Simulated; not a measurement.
# CaH3Pd (Pm-3m): test of the smearing width in Python

Wanted for CaH3Pd (Pm-3m): a test of the smearing width.

All numbers are computed with an electronic-structure code, driven from Python. Level of theory: DFT PBEsol, plane waves, PAW.

## 1. The structure

Symmetry: Pm-3m, No. 221, cubic system. The conventional cell has a = 3.707 Å, b = 3.707 Å, c = 3.707 Å, α = 90.00°, β = 90.00°, γ = 90.00°. Around Ca (site symmetry m-3m) lie 12 H at 2.62 Å. H (site symmetry 4/mmm) is surrounded by 2 Pd at 1.85 Å and 4 Ca at 2.62 Å. Around Pd (site symmetry m-3m) lie 6 H at 1.85 Å.

The script holds or builds the structure itself.

## 2. The script

Contents of smear.py:

```python
"""Smearing width test for CaH3Pd."""

import warnings

import dft
from ase import Atoms
import matplotlib.pyplot as plt


def main() -> None:
    warnings.simplefilter("ignore", dft.DeckWarning)

    atoms = Atoms(
        ["Ca", "H", "H", "H", "Pd"],
        scaled_positions=[
            [0.5, 0.5, 0.5],
            [0.5, 0.0, 0.0],
            [0.0, 0.5, 0.0],
            [0.0, 0.0, 0.5],
            [0.0, 0.0, 0.0],
        ],
        cell=[
            [3.706716, 0.0, 0.0],
            [0.0, 3.706716, 0.0],
            [0.0, 0.0, 3.706716],
        ],
        pbc=True,
    )
    structure = dft.Crystal.from_ase(atoms)

    job = (
        structure.calculation()
        .scf(extra_bands=12, algorithm="density_mixing")
        .basis(470)
        .functional("PBEsol")
        .kpoints(density=1.9)
    )

    rows = []
    for value in [0.25, 0.15, 0.1, 0.05, 0.025]:
        data = job.occupations("methfessel_paxton", width=value).run().report
        rows.append((value, data["free_energy_ev"] / len(data["lattice"]["sites"]), data["n_iterations"], data["n_kpoints"]))

    print("  width (eV)   F/atom (eV)    iterations      k-points")
    for row in rows:
        print(f"{str(row[0]):>12s}  {row[1]:12.5f}  {row[2]:12d}  {row[3]:12d}")

    # the last row is the reference
    for row in rows[:-1]:
        shift = 1000 * (row[1] - rows[-1][1])
        print(f"{row[0]}: {shift:+.2f} meV/atom" + ("  (within 2 meV)" if abs(shift) < 2 else ""))
    plt.figure(figsize=(4.5, 3))
    plt.plot([str(row[0]) for row in rows], [1000 * (row[1] - rows[-1][1]) for row in rows], "o-")
    plt.xlabel("width (eV)")
    plt.ylabel("F - F(last) (meV/atom)")
    plt.tight_layout()
    plt.savefig("smear.png", dpi=100)


if __name__ == "__main__":
    main()
```

## 3. The run

On the command line:

```
$ python smear.py
```

The log of the run:

```text
  width (eV)   F/atom (eV)    iterations      k-points
        0.25   -1750.00201             6            10
        0.15   -1750.00132             6            10
         0.1   -1750.00093             6            10
        0.05   -1750.00054             6            10
       0.025   -1750.00035             6            10
0.25: -1.66 meV/atom  (within 2 meV)
0.15: -0.97 meV/atom  (within 2 meV)
0.1: -0.58 meV/atom  (within 2 meV)
0.05: -0.19 meV/atom  (within 2 meV)
```

It took 3.2 s on 1 thread of Intel Xeon 6975P-C (Granite Rapids), shared host; peak memory 0.42 GiB.

Lines on the test bed's own set-up are left out of the output.

## 4. Run by run

One row for each of the 5 runs:

```
run  width (eV)  energy from run 5 (meV/atom)  the same at zero width (meV/atom)  SCF cycles  CPU time (s)
  1        0.25                         -1.66                              -1.46           6           0.4
  2        0.15                         -0.97                              -0.72           6          0.34
  3         0.1                         -0.58                              -0.43           6          0.35
  4        0.05                         -0.19                              -0.14           6          0.41
  5       0.025                          0.00                               0.00           6          0.37
```

Energies are free energies F = E - TS of the smeared occupations. 

## 5. What came out

```
                              quantity           value
                         runs compared               5
       last run but one, from the last  -0.19 meV/atom
within 5 meV/atom of the last run from            0.25
```

What this shows: Going from 0.025 to 0.25 eV changes F by -1.7 meV an atom. This scheme is built to cancel the term in the square of the width, so the shifts stay small and are partly the mesh's error. Notes:
- For a metal this k-point mesh is coarse: on a finer one energies can move by several to tens of meV an atom and pressures by half a GPa or more, differences at one mesh by less.
- The narrowest width needs the finest mesh, so the last row is no converged reference.
- This cell is a computed structure, which may not be the phase found in nature.
